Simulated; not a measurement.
# MgNi5Se6: a closer look at a trial structure

This session takes a relaxed cell of MgNi5Se6 and sets out to see whether it has a gap, which orbitals make up the states near it and how charge is shared, tighten the relaxation and compute its phonons.

Method: DFT PBE, scalar-relativistic, plane waves, PAW.

1 further run of the same task is left out (set aside as unsound or not needed).

### 1 The system as given

It takes space group P-4m2 (No. 115, tetragonal). The conventional cell has a = 3.870 Å, b = 3.870 Å, c = 16.174 Å, α = 90.00°, β = 90.00°, γ = 90.00°. Mg (site symmetry -4m2) has 4 Se at 2.56 Å as nearest neighbours. Ni (site symmetry 2mm) has 4 Se at 2.32 Å as nearest neighbours. Ni (site symmetry 2mm) has 4 Se at 2.32 to 2.33 Å as nearest neighbours. Ni (site symmetry -4m2) is surrounded by 4 Se at 2.32 Å. Around Se (site symmetry 2mm) lie 2 Ni at 2.33 Å and 2 Mg at 2.56 Å. Se (site symmetry 2mm) is surrounded by 4 Ni at 2.32 Å.

As a file:

```
CELL_PARAMETERS angstrom
3.87049 0.00000 0.00000
0.00000 3.87049 0.00000
0.00000 0.00000 16.17445
ATOMIC_POSITIONS crystal
Mg 0.00000 0.00000 0.00000
Ni 0.00000 0.00000 0.65780
Ni 0.50000 0.50000 0.81606
Ni 0.50000 0.50000 0.18394
Ni 0.00000 0.00000 0.34220
Ni 0.50000 0.50000 0.50000
Se 0.50000 0.00000 0.89619
Se 0.00000 0.50000 0.10381
Se 0.50000 0.00000 0.26327
Se 0.00000 0.50000 0.42119
Se 0.50000 0.00000 0.57881
Se 0.00000 0.50000 0.73673
```

It is the end of an earlier relaxation with the same method, from a generated guess; it is a trial structure. At a tolerance of 0.05 Å it has space group P-4m2 (No. 115); it has 20.19 Å³/atom, an uncorrected energy of -0.32 eV/atom over the elements.

### 2 Bands, states and charges

input.yaml

```yaml
crystal:
  lattice:
    - [3.870489069, 0.0, 0.0]
    - [0.0, 3.870489069, 0.0]
    - [0.0, 0.0, 16.1744452876]
  atoms:
    - { symbol: Mg, position: [0.0, 0.0, 0.0] }
    - { symbol: Ni, position: [0.0, 0.0, 0.6577979297] }
    - { symbol: Ni, position: [0.5, 0.5, 0.8160589425] }
    - { symbol: Ni, position: [0.5, 0.5, 0.1839410575] }
    - { symbol: Ni, position: [0.0, 0.0, 0.3422020703] }
    - { symbol: Ni, position: [0.5, 0.5, 0.5] }
    - { symbol: Se, position: [0.5, 0.0, 0.8961891721] }
    - { symbol: Se, position: [0.0, 0.5, 0.1038108279] }
    - { symbol: Se, position: [0.5, 0.0, 0.2632742383] }
    - { symbol: Se, position: [0.0, 0.5, 0.4211893046] }
    - { symbol: Se, position: [0.5, 0.0, 0.5788106954] }
    - { symbol: Se, position: [0.0, 0.5, 0.7367257617] }
basis:
  ecutwfc: 420
kpoints:
  mp_grid: { grid: [10, 10, 4] }
  band_path:
    path:
      - [[0.0, 0.0, 0.0], [0.0, 0.5, 0.0], [0.5, 0.5, 0.0], [0.0, 0.0, 0.0], [0.0, 0.0, 0.5], [0.0, 0.5, 0.5], [0.5, 0.5, 0.5], [0.0, 0.0, 0.5]]
      - [[0.0, 0.5, 0.0], [0.0, 0.5, 0.5]]
      - [[0.5, 0.5, 0.0], [0.5, 0.5, 0.5]]
    npoints: 10
hamiltonian:
  xc: pbe
scf:
  occupations: { method: gaussian, width: 0.1 }
  n_extra_bands: 30
output:
  forces: true
  stress: true
  eigenvalues: true
  populations: true
  dos: { projected: true, de: 0.02, nscf_kmesh: { grid: [12, 12, 5] } }
  bader: false
  write_density: true
  write_potential: true
  elf: true
  volumetric_format: npy
```

Launch:

```
dft run input.yaml --threads 4 --pin off --max-ram 8192MiB --backend cpu --events-out ev --progress --plain --runs-dir out
```

Log:

```text
Warning: RAYON_NUM_THREADS=4 ignored (pool sized by the plan → 4); use --threads N
scf.n_extra_bands = 30 over 98 filled bands (N_el = 196.0): the run solves 128 bands
Engine: dft, x86_64-unknown-linux-gnu
Pseudopotentials: kind: paw
Pseudopotential: Mg, paw, valence charge 10, recommended cutoff 420 eV (normal), Mg.paw
Pseudopotential: Ni, paw, valence charge 18, recommended cutoff 420 eV (normal), Ni.paw
Pseudopotential: Se, paw, valence charge 16, recommended cutoff 420 eV (normal), Se.paw
Functional definition: PBE
  parameter kappa = 0.804
  parameter beta = 0.06672455060314922
  exchange = pbe_x(kappa = kappa, mu = beta*pi^2/3)
  correlation = pbe_c(beta = beta)
Crystal: 12 atoms, lattice volume = 242.304 Å³
Basis set: ecut = 420 eV, 4775 PW (Γ), exchange–correlation on 54×54×240 points (8 copies of the dense FFT grid, shifted against one another)
Bands: 128, of which v1, the nominal top of the filled ones, is band 98 counted from 1 (97 counted from 0)
Symmetry: 8 space group operations
Space group: P-4m2 (ITA 115), of the structure as read, at distance tolerance 6.2e-5 Å
k-points: 63 of 400 (time reversal used)
Non-local potential: Mg, projectors of the file, l = 0: 3, l = 1: 2, l = 2: 1
Non-local potential: Ni, projectors of the file, l = 0: 3, l = 1: 2, l = 2: 3, l = 3: 1
Non-local potential: Se, projectors of the file, l = 0: 2, l = 1: 2, l = 2: 3, l = 3: 1
PAW form: soft (Blöchl's): semilocal exchange-correlation on the pseudo side does not see the compensation charge
PAW one-centre angular grid: Mg, 110 points (default); XC on 64 Gauss nodes
PAW one-centre angular grid: Ni, 590 points (default); XC on 64 Gauss nodes
PAW one-centre angular grid: Se, 590 points (default); XC on 64 Gauss nodes
Initial density: superposition of atomic densities (neutral atoms: chi_scale 0, normalization atom), corrected by the library's trained network
Initial wavefunctions: pseudopotential atomic-orbital guess
Functional: x = pbe(κ = 0.804, μ = 0.2195149727645171), c = pbe(β = 0.06672455060314922)
SCF iter   1: F=—  HF=-63940.788414 eV  |F-HF|=—  |Δ(HF+E_count)|=         —  Δρ=1.07e-2  dr2=6.90e-1  ethr=1.77e-3  ⟨swp⟩=5.1  Hψ=28692  notcnv=0  defer=679
preconditioner: auto → LDOS  [metal: Δε(μ)=0.017 eV  Ē_g=10.115 eV  σ=0.100 eV  W_gap=0.09  n_scr=84 (ndim 8)  ℏωp=22.4 eV  f_vac=0.103  D(μ)=12.52/eV (n_scr^D=110)  β→1.0]
SCF iter   2: F=—  HF=-63940.770882 eV  |F-HF|=—  |Δ(HF+E_count)|=   1.75e-2  Δρ=2.05e-3  dr2=6.94e-3  ethr=3.52e-4  ⟨swp⟩=1.0  Hψ=9324  notcnv=0  defer=1000
SCF iter   3: F=—  HF=-63940.774545 eV  |F-HF|=—  |Δ(HF+E_count)|=   3.66e-3  Δρ=1.94e-3  dr2=9.65e-3  ethr=3.54e-6  ⟨swp⟩=2.0  Hψ=12873  notcnv=0  defer=1000
SCF iter   4: F=—  HF=-63940.774041 eV  |F-HF|=—  |Δ(HF+E_count)|=   5.04e-4  Δρ=1.12e-3  dr2=3.14e-3  ethr=3.54e-6  ⟨swp⟩=2.0  Hψ=8740  notcnv=0  defer=1000
SCF iter   5: F=—  HF=-63940.773925 eV  |F-HF|=—  |Δ(HF+E_count)|=   1.16e-4  Δρ=3.72e-4  dr2=3.35e-4  ethr=1.60e-6  ⟨swp⟩=1.0  Hψ=6678  notcnv=0  defer=1000
SCF iter   6: F=—  HF=-63940.773905 eV  |F-HF|=—  |Δ(HF+E_count)|=   2.00e-5  Δρ=1.67e-4  dr2=6.84e-5  ethr=1.71e-7  ⟨swp⟩=1.0  Hψ=6678  notcnv=0  defer=1000
SCF iter   7: F=—  HF=-63940.773619 eV  |F-HF|=—  |Δ(HF+E_count)|=   2.86e-4  Δρ=4.16e-5  dr2=4.08e-6  ethr=3.49e-8  ⟨swp⟩=1.0  Hψ=6679  notcnv=0  defer=1000
SCF iter   8: F=—  HF=-63940.773619 eV  |F-HF|=—  |Δ(HF+E_count)|=   2.30e-7  Δρ=7.57e-6  dr2=2.47e-7  ethr=2.08e-9  ⟨swp⟩=2.0  Hψ=7196  notcnv=0  defer=1000
SCF iter   9: F=—  HF=-63940.773619 eV  |F-HF|=—  |Δ(HF+E_count)|=   3.32e-8  Δρ=9.29e-6  dr2=2.34e-7  ethr=5.10e-11  ⟨swp⟩=14.1  Hψ=62491  notcnv=0
SCF iter  10: F=-63940.773619 eV  HF=-63940.773619 eV  |F-HF|=3.89e-8  |Δ(HF+E_count)|=   9.75e-9  Δρ=4.10e-6  dr2=4.07e-8  ethr=5.10e-11  ⟨swp⟩=6.0  Hψ=44253  notcnv=0
SCF 1 converged in 10 iterations: F = -63940.773619 eV  dr2 = 4.07e-8
NSCF: frozen V_eff on 93 k-points
NSCF: frozen V_eff on 84 k-points
SCF converged after 10 iterations
Free energy (F): -63940.773619 eV
Harris-Foulkes:  -63940.773619 eV  (|F-HF|=3.89e-8)
Internal energy: -63940.710756 eV  (E = F + TS)
E sigma→0 (E₀):  -63940.742188 eV
Entropy (-TS):   -0.062863 eV (-5.239 meV/atom)
Fermi energy:    9.180826 eV
--- Per-component energies (eV) ---
  E_band       = -4756.202404
  E_kinetic    = 2198.026428
  E_local      = -43237.699437  (includes V_loc(G=0)·N_el)
  E_nonlocal   = -270.955255
  E_hartree    = 19551.487597
  E_xc         = -1072.386706
  E_vxc        = -1165.693437  (∫ρ·V_xc dr)
  E_paw        = -19932.539522  (= ΣΔE_a)
  E_vpaw       = -1382.855635  (= ΣTr[D̂ρ^β])
  E_aug_tail   = -0.000937  (compensation charges beyond the density's cutoff)
  E_ewald      = -21176.642924
  E_smearing   = -0.062863  (= −TS)
  E_closure    = -0.000000  (closes the sum)
  Σ components = -63940.773619   (vs F -63940.773619, Δ=0.00e0)
--- Forces (eV/Å), atoms counted from 1 ---
  atom   1  Mg    -0.00000000    -0.00000000     0.00000000
  atom   2  Ni    -0.00000000     0.00000000     0.00005432
  atom   3  Ni     0.00000000     0.00000000    -0.00146007
  atom   4  Ni     0.00000000     0.00000000     0.00146007
  atom   5  Ni    -0.00000000     0.00000000    -0.00005432
  atom   6  Ni     0.00000000     0.00000000    -0.00000000
  atom   7  Se     0.00000000    -0.00000000     0.00608724
  atom   8  Se     0.00000000     0.00000000    -0.00608724
  atom   9  Se     0.00000000    -0.00000000    -0.00072643
  atom  10  Se     0.00000000     0.00000000    -0.00009811
  atom  11  Se     0.00000000     0.00000000     0.00009811
  atom  12  Se     0.00000000     0.00000000     0.00072643
  max |Σ_I F_I| component: 5.77e-16 eV/Å
--- Stress (GPa, compression-positive) ---
       -0.000998       0.000000      -0.000000
        0.000000      -0.000998       0.000000
       -0.000000       0.000000      -0.011335
  P = ⅓ Tr σ = -0.0044 GPa (-0.044 kbar)
--- Band table (eV; the first three rows and the last of 63) ---
  k-point 0: bands = ["-93.9039", "-93.8882", "-93.8882", "-93.7869", "-93.7869", "-66.4217", "-54.3504", "-54.3504", "-54.3427", "-54.3427", "-54.3191", "-54.3191", "-54.2560", "-54.2475", "-54.2475", "-54.2414", "-54.2414", "-54.2067", "-54.2067", "-54.1572", "-54.1572", "-38.8976", "-38.8971", "-38.8968", "-38.8968", "-38.8944", "-38.8944", "-38.8897", "-38.8896", "-38.8895", "-38.8892", "-38.8671", "-38.8671", "-38.8653", "-38.8653", "-38.8635", "-38.8635", "-38.8614", "-38.8614", "-38.8554", "-38.8554", "-38.2174", "-38.2174", "-38.2159", "-38.2158", "-38.1782", "-38.1782", "-38.1632", "-38.1632", "-38.1546", "-38.1545", "-33.1887", "-33.1887", "-33.1524", "-5.1209", "-4.8298", "-4.5107", "-4.0604", "-3.8745", "-3.6081", "3.7652", "4.1678", "4.2503", "5.0550", "5.1697", "5.4652", "5.4652", "5.5035", "5.5035", "5.5563", "5.5563", "5.6010", "5.6010", "5.8443", "5.9189", "5.9189", "7.2498", "7.2498", "7.3677", "7.3973", "7.4566", "7.5169", "7.5435", "7.5798", "7.6259", "7.7420", "7.7479", "7.8632", "8.2215", "8.4447", "8.4447", "8.6199", "8.9093", "8.9093", "9.4855", "9.6510", "9.6510", "9.7930", "10.2072", "10.2072", "10.8245", "10.8245", "10.8508", "11.7499", "12.5141", "13.1134", "13.2653", "13.6531", "13.8214", "13.9113", "14.3699", "14.4557", "14.9201", "15.0319", "15.9327", "15.9327", "16.1425", "16.8460", "17.0350", "17.0350", "17.3152", "17.3152", "18.3767", "19.5423", "19.5440", "19.5440", "19.7653", "19.7653"]
  k-point 1: bands = ["-93.9039", "-93.8882", "-93.8882", "-93.7869", "-93.7869", "-66.4217", "-54.3504", "-54.3504", "-54.3427", "-54.3427", "-54.3191", "-54.3191", "-54.2560", "-54.2475", "-54.2475", "-54.2414", "-54.2414", "-54.2067", "-54.2067", "-54.1572", "-54.1572", "-38.8976", "-38.8971", "-38.8968", "-38.8968", "-38.8944", "-38.8944", "-38.8897", "-38.8896", "-38.8895", "-38.8892", "-38.8671", "-38.8671", "-38.8653", "-38.8653", "-38.8635", "-38.8635", "-38.8614", "-38.8614", "-38.8554", "-38.8554", "-38.2174", "-38.2174", "-38.2159", "-38.2158", "-38.1782", "-38.1782", "-38.1632", "-38.1632", "-38.1546", "-38.1545", "-33.1887", "-33.1887", "-33.1524", "-5.1187", "-4.8413", "-4.4836", "-4.1140", "-3.8222", "-3.6246", "3.7846", "4.0439", "4.4160", "4.8773", "5.3031", "5.4652", "5.4652", "5.5036", "5.5036", "5.5560", "5.5560", "5.6013", "5.6013", "5.8275", "5.9188", "5.9188", "7.2504", "7.2504", "7.3666", "7.3981", "7.4566", "7.5156", "7.5435", "7.5812", "7.6260", "7.7419", "7.7480", "7.8948", "8.1397", "8.4324", "8.4324", "8.7155", "8.9440", "8.9440", "9.3453", "9.5926", "9.5926", "9.9653", "10.2665", "10.2665", "10.6616", "10.7997", "10.7997", "11.9993", "12.5176", "13.0229", "13.1602", "13.5252", "13.8587", "13.9870", "14.2670", "14.6204", "14.7827", "15.3258", "15.9979", "15.9979", "16.0436", "16.7170", "16.7170", "16.7562", "17.7208", "17.7208", "18.2789", "18.9676", "18.9676", "19.6099", "20.2042", "20.3750"]
  k-point 2: bands = ["-93.9039", "-93.8882", "-93.8882", "-93.7869", "-93.7869", "-66.4217", "-54.3504", "-54.3504", "-54.3427", "-54.3427", "-54.3191", "-54.3191", "-54.2560", "-54.2475", "-54.2475", "-54.2414", "-54.2414", "-54.2067", "-54.2067", "-54.1572", "-54.1572", "-38.8976", "-38.8971", "-38.8968", "-38.8968", "-38.8944", "-38.8944", "-38.8897", "-38.8896", "-38.8895", "-38.8892", "-38.8671", "-38.8671", "-38.8653", "-38.8653", "-38.8635", "-38.8635", "-38.8614", "-38.8614", "-38.8554", "-38.8554", "-38.2174", "-38.2174", "-38.2159", "-38.2158", "-38.1782", "-38.1782", "-38.1632", "-38.1632", "-38.1546", "-38.1545", "-33.1887", "-33.1887", "-33.1524", "-5.1164", "-4.8521", "-4.4534", "-4.1608", "-3.7736", "-3.6483", "3.8135", "3.9686", "4.6300", "4.6542", "5.3782", "5.4652", "5.4652", "5.5037", "5.5037", "5.5556", "5.5556", "5.6017", "5.6017", "5.8081", "5.9186", "5.9186", "7.2510", "7.2510", "7.3656", "7.3989", "7.4566", "7.5143", "7.5435", "7.5825", "7.6260", "7.7418", "7.7481", "7.9553", "8.0421", "8.4210", "8.4210", "8.8170", "8.9812", "8.9812", "9.2246", "9.5364", "9.5364", "10.1711", "10.3241", "10.3241", "10.4306", "10.7708", "10.7708", "12.3452", "12.5051", "12.8073", "12.9701", "13.7181", "13.7359", "14.0626", "14.1207", "14.7309", "14.7986", "15.5691", "15.8800", "16.0979", "16.0979", "16.4976", "16.4976", "16.6768", "18.1588", "18.1963", "18.1963", "18.4390", "18.4390", "19.9934", "20.3934", "20.8226"]
  k-point 62: bands = ["-93.9039", "-93.8882", "-93.8882", "-93.7869", "-93.7869", "-66.4216", "-54.3507", "-54.3507", "-54.3430", "-54.3430", "-54.3195", "-54.3195", "-54.2559", "-54.2475", "-54.2475", "-54.2418", "-54.2418", "-54.2066", "-54.2066", "-54.1575", "-54.1575", "-38.8977", "-38.8969", "-38.8967", "-38.8967", "-38.8952", "-38.8946", "-38.8896", "-38.8896", "-38.8893", "-38.8893", "-38.8676", "-38.8676", "-38.8658", "-38.8658", "-38.8629", "-38.8629", "-38.8610", "-38.8610", "-38.8555", "-38.8555", "-38.2179", "-38.2178", "-38.2155", "-38.2155", "-38.1783", "-38.1783", "-38.1633", "-38.1631", "-38.1539", "-38.1539", "-33.1907", "-33.1907", "-33.1518", "-3.9257", "-3.9257", "-3.8842", "-3.8842", "-3.3244", "-3.3244", "3.5432", "3.5557", "3.8863", "3.9379", "4.4295", "4.6616", "4.9362", "5.0142", "5.6733", "5.7751", "5.7791", "5.8570", "5.8570", "5.9781", "5.9781", "6.0523", "6.2381", "6.2381", "7.2431", "7.2431", "7.3394", "7.3394", "7.4277", "7.4616", "7.6289", "7.6953", "7.7017", "7.7042", "7.7042", "7.7045", "7.7568", "7.7949", "7.7996", "8.1001", "8.1001", "8.1346", "8.2049", "8.2049", "8.2639", "8.5402", "8.6109", "8.6813", "8.7580", "12.5388", "12.5388", "13.6594", "13.6594", "13.8280", "13.8600", "14.8741", "14.8828", "15.3806", "15.3806", "16.7829", "17.0544", "17.1225", "17.1225", "17.3382", "17.4835", "20.2756", "20.3149", "20.5276", "20.5559", "20.5559", "20.7402", "21.1830", "21.1830", "21.5141"]
--- Löwdin populations: 12 sites ---
  site symbol       q [e]
     0     Mg      8.6232
     1     Ni     17.4310
     2     Ni     17.4199
     3     Ni     17.4199
     4     Ni     17.4310
     5     Ni     17.4316
     6     Se     16.8063
     7     Se     16.8063
     8     Se     16.3282
     9     Se     16.3370
    10     Se     16.3370
    11     Se     16.3282
  spilling = 0.006634 (of n_electrons = 196.000000)
```

Run time: 96 s. Hardware: 4 threads of Intel Xeon 6975P-C (Granite Rapids), shared host; peak memory 2.6 GiB.

Per atom:

```
atom  Löwdin electrons
 Mg1              8.62
 Ni2             17.43
 Ni3             17.42
 Ni4             17.42
 Ni5             17.43
 Ni6             17.43
 Se7             16.81
 Se8             16.81
 Se9             16.33
Se10             16.34
Se11             16.34
Se12             16.33
```

The Löwdin counts miss 1.30 of the 196 electrons, which the atomic orbitals do not span, so they are no charges.


| point | band 93 | band 94 | band 95 | band 96 | band 97 | band 98 | band 99 | band 100 |
| --- | --- | --- | --- | --- | --- | --- | --- | --- |
| Γ | -0.27 | -0.27 | 0.30 | 0.47 | 0.47 | 0.61 | 1.03 | 1.03 |
| X | -0.58 | -0.35 | -0.03 | 0.18 | 0.39 | 0.41 | 0.41 | 0.53 |
| M | -1.25 | -1.22 | -1.08 | -1.08 | -0.97 | -0.97 | -0.79 | -0.78 |
| Γ | -0.27 | -0.27 | 0.30 | 0.47 | 0.47 | 0.61 | 1.03 | 1.03 |
| Z | -0.20 | -0.20 | 0.04 | 0.36 | 0.36 | 0.99 | 1.14 | 1.14 |
| R | -0.36 | -0.35 | -0.19 | -0.17 | 0.41 | 0.51 | 0.53 | 0.54 |
| A | -1.38 | -1.08 | -1.08 | -1.05 | -0.98 | -0.98 | -0.92 | -0.64 |
| Z | -0.20 | -0.20 | 0.04 | 0.36 | 0.36 | 0.99 | 1.14 | 1.14 |
| X | -0.58 | -0.35 | -0.03 | 0.18 | 0.39 | 0.41 | 0.41 | 0.53 |
| R | -0.36 | -0.35 | -0.19 | -0.17 | 0.41 | 0.51 | 0.53 | 0.54 |
| M | -1.25 | -1.22 | -1.08 | -1.08 | -0.97 | -0.97 | -0.79 | -0.78 |
| A | -1.38 | -1.08 | -1.08 | -1.05 | -0.98 | -0.98 | -0.92 | -0.64 |

States per cell in windows of 1 eV, from dos.tsv and pdos.tsv (zero at the Fermi level):

| from | to | total | Ni 4s | Ni 3d | Se 4p |
| --- | --- | --- | --- | --- | --- |
| -5 | -4 | 8.36 | 0.63 | 1.52 | 5.78 |
| -4 | -3 | 17.96 | 0.12 | 7.13 | 10.43 |
| -3 | -2 | 3.60 | 0.01 | 1.18 | 2.33 |
| -2 | -1 | 25.99 | 0.19 | 24.03 | 1.03 |
| -1 | 0 | 14.15 | 0.11 | 9.57 | 3.74 |
| 0 | 1 | 8.34 | 0.07 | 4.19 | 3.66 |
| 1 | 2 | 1.54 | 0.01 | 0.66 | 0.81 |
| 2 | 3 | 0.02 | 0.01 | 0.00 | 0.00 |
| 3 | 4 | 2.16 | 0.22 | 0.05 | 0.23 |
| 4 | 5 | 5.19 | 0.95 | 0.12 | 0.45 |
| 5 | 6 | 6.89 | 1.49 | 0.14 | 0.62 |

Below -5 eV lie 126 or so more states.

Density in a lattice plane of the grid's cell (edges 3.87 and 16.17 Å, at 0.000 of the third edge), which holds Mg and Ni and Se.

Values in e/Å³, 12 rows by 6 columns:
```
 0.10  0.27  1.72 18.29  1.72  0.27
 0.02  0.07  0.29  0.52  0.29  0.07
 0.08  0.07  0.03  0.02  0.03  0.07
50.28  2.95  0.21  0.16  0.21  2.95
 0.19  0.33  2.56 41.06  2.56  0.33
 0.02  0.05  0.15  0.24  0.15  0.05
 0.19  0.11  0.04  0.03  0.04  0.11
50.28  2.98  0.35  0.33  0.35  2.98
 0.08  0.24  2.06 28.91  2.06  0.24
 0.02  0.03  0.07  0.11  0.07  0.03
 0.10  0.06  0.03  0.02  0.03  0.06
31.42  1.49  0.10  0.10  0.10  1.49
```
Columns run along the first of these edges and rows up along the second, over one cell in 6 and 12 even steps from the bottom left corner. Atoms in the plane (fractional): Mg at (0.00, 0.00), Ni at (0.00, 0.66), Ni at (0.00, 0.34), Se at (0.50, 0.90), Se at (0.50, 0.26), Se at (0.50, 0.58).

ELF in the same plane.

Ten even steps from ' ' (0.01) to '@' (0.85):
```
  --@@@@@@--
..%%%%..%%%%
  ==%%%%%%==
    ..--..  
....      ..
--....  ....
##::++##++::
::--@@==@@--
  ++%%++%%++
    ==**==  
            
::..      ..
##::--++--::
--::@@##@@::
..++%%::%%++
  ..**%%**..
      ..    
..          
            
..----++----
```
Columns run along the first of these edges and rows up along the second, over one cell in 6 and 20 even steps from the bottom left corner. Atoms in the plane (fractional): Mg at (0.00, 0.00), Ni at (0.00, 0.66), Ni at (0.00, 0.34), Se at (0.50, 0.90), Se at (0.50, 0.26), Se at (0.50, 0.58).

Both are smooth fields of the valence electrons: close to the nuclei they are not physical.

The highest ELF values outside the cores: 0.86 on the Se–Mg line, 1.0 Å from Se; 0.80 in the shell around Se, 0.8 Å from Se.

(Continued in part 2 of 3.)
